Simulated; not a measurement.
# Ionising fluorine step by step, F to F⁶⁺

Aim: the successive ionisation energies of fluorine, each ion in the ground configuration that NIST lists, set against the tabulated values. Each value is a difference of total energies (Δ-SCF).

The numbers are computed with a radial shooting solver on a logarithmic mesh, Libxc functionals (scalar-relativistic Kohn-Sham, r2SCAN, spin-polarised, spherical densities, finite nucleus; open shells are filled with parallel spins first), except any that are marked as measured or tabulated.

## (1) The atom as given

```
element             : fluorine (Z = 9)
charges             : 0 to 6
first configuration : [He] 2s2 2p5
last configuration  : [He] 2s1
```

The outer shells:

F
```
[He] core
2s [↑↓]
2p [↑↓][↑↓][↑ ]
```

F⁶⁺
```
[He] core
2s [↑ ]
```

## (2) F, [He] 2s2 2p5

The run's settings:

```text
Z 9
configuration [He] 2s2 2p5
relativity scalar-relativistic
functional r2scan,r2scan
spin polarised
nucleus finite rms 2.8976 fm
c 137.035999084
```

## (3) F⁺, [He] 2s2 2p4

Settings, as their differences from step 2:

```diff
@@ -1,3 +1,3 @@
 Z 9
-configuration [He] 2s2 2p5
+configuration [He] 2s2 2p4 3s0 3p0
 relativity scalar-relativistic
```

## (4) F²⁺, [He] 2s2 2p3

The run's settings:

```text
Z 9
configuration [He] 2s2 2p3 3s0 3p0
relativity scalar-relativistic
functional r2scan,r2scan
spin polarised
nucleus finite rms 2.8976 fm
c 137.035999084
```

## (5) F³⁺, [He] 2s2 2p2

Settings, as their differences from step 4:

```diff
@@ -1,3 +1,3 @@
 Z 9
-configuration [He] 2s2 2p3 3s0 3p0
+configuration [He] 2s2 2p2
 relativity scalar-relativistic
```

## (6) F⁴⁺, [He] 2s2 2p1

Settings, as their differences from step 5:

```diff
@@ -1,3 +1,3 @@
 Z 9
-configuration [He] 2s2 2p2
+configuration [He] 2s2 2p1
 relativity scalar-relativistic
```

## (7) F⁵⁺, [He] 2s2

Settings, as their differences from step 6:

```diff
@@ -1,3 +1,3 @@
 Z 9
-configuration [He] 2s2 2p1
+configuration [He] 2s2
 relativity scalar-relativistic
```

## (8) F⁶⁺, [He] 2s1

Settings, as their differences from step 7:

```diff
@@ -1,3 +1,3 @@
 Z 9
-configuration [He] 2s2
+configuration [He] 2s1
 relativity scalar-relativistic
```

What does the calculation give? Wanted: for each run, species; configuration; Δ-SCF; −ε(HOMO); NIST; error.

As calculated:

```csv
species,configuration,Δ-SCF (eV),−ε(HOMO) (eV),NIST (eV),error (%)
F,[He] 2s2 2p5,17.751,10.357,17.423 (exp.),+1.9
F⁺,[He] 2s2 2p4,34.052,25.582,34.971 (exp.),-2.6
F²⁺,[He] 2s2 2p3,64.192,52.809,62.708 (semi-emp.),+2.4
F³⁺,[He] 2s2 2p2,88.331,75.947,87.18 (semi-emp.),+1.3
F⁴⁺,[He] 2s2 2p1,113.94,100.97,114.25 (semi-emp.),-0.3
F⁵⁺,[He] 2s2,154.84,144.75,157.16 (exp.),-1.5
```

**Reading.** Reference values: NIST Atomic Spectra Database (exp. measured, semi-emp. semi-empirical, theory a theoretical value adopted there). The steepest step, after dividing by the final charge, comes at F²⁺ in [He] 2s2 2p3, where the value goes from 34.052 to 64.192 eV. The Δ-SCF values miss the measured or semi-empirical entries by +0.2 % in the signed mean; the largest miss is -2.6 % (F⁺). Minus the highest eigenvalue gives 58 to 93 % of the Δ-SCF value along the ladder. Open shells are spherical and high-spin; term and fine-structure splittings are not resolved.

**Sources of the measured values.**

From NIST Atomic Spectra Database: ionisation energy of F 17.4228 eV; ionisation energy of F⁺ 34.9708 eV; ionisation energy of F⁵⁺ 157.163 eV.

Time and hardware: 7 timed runs behind this needed 0.07 to 4 s of wall time each (median 0.1 s), on one thread (processor not recorded).
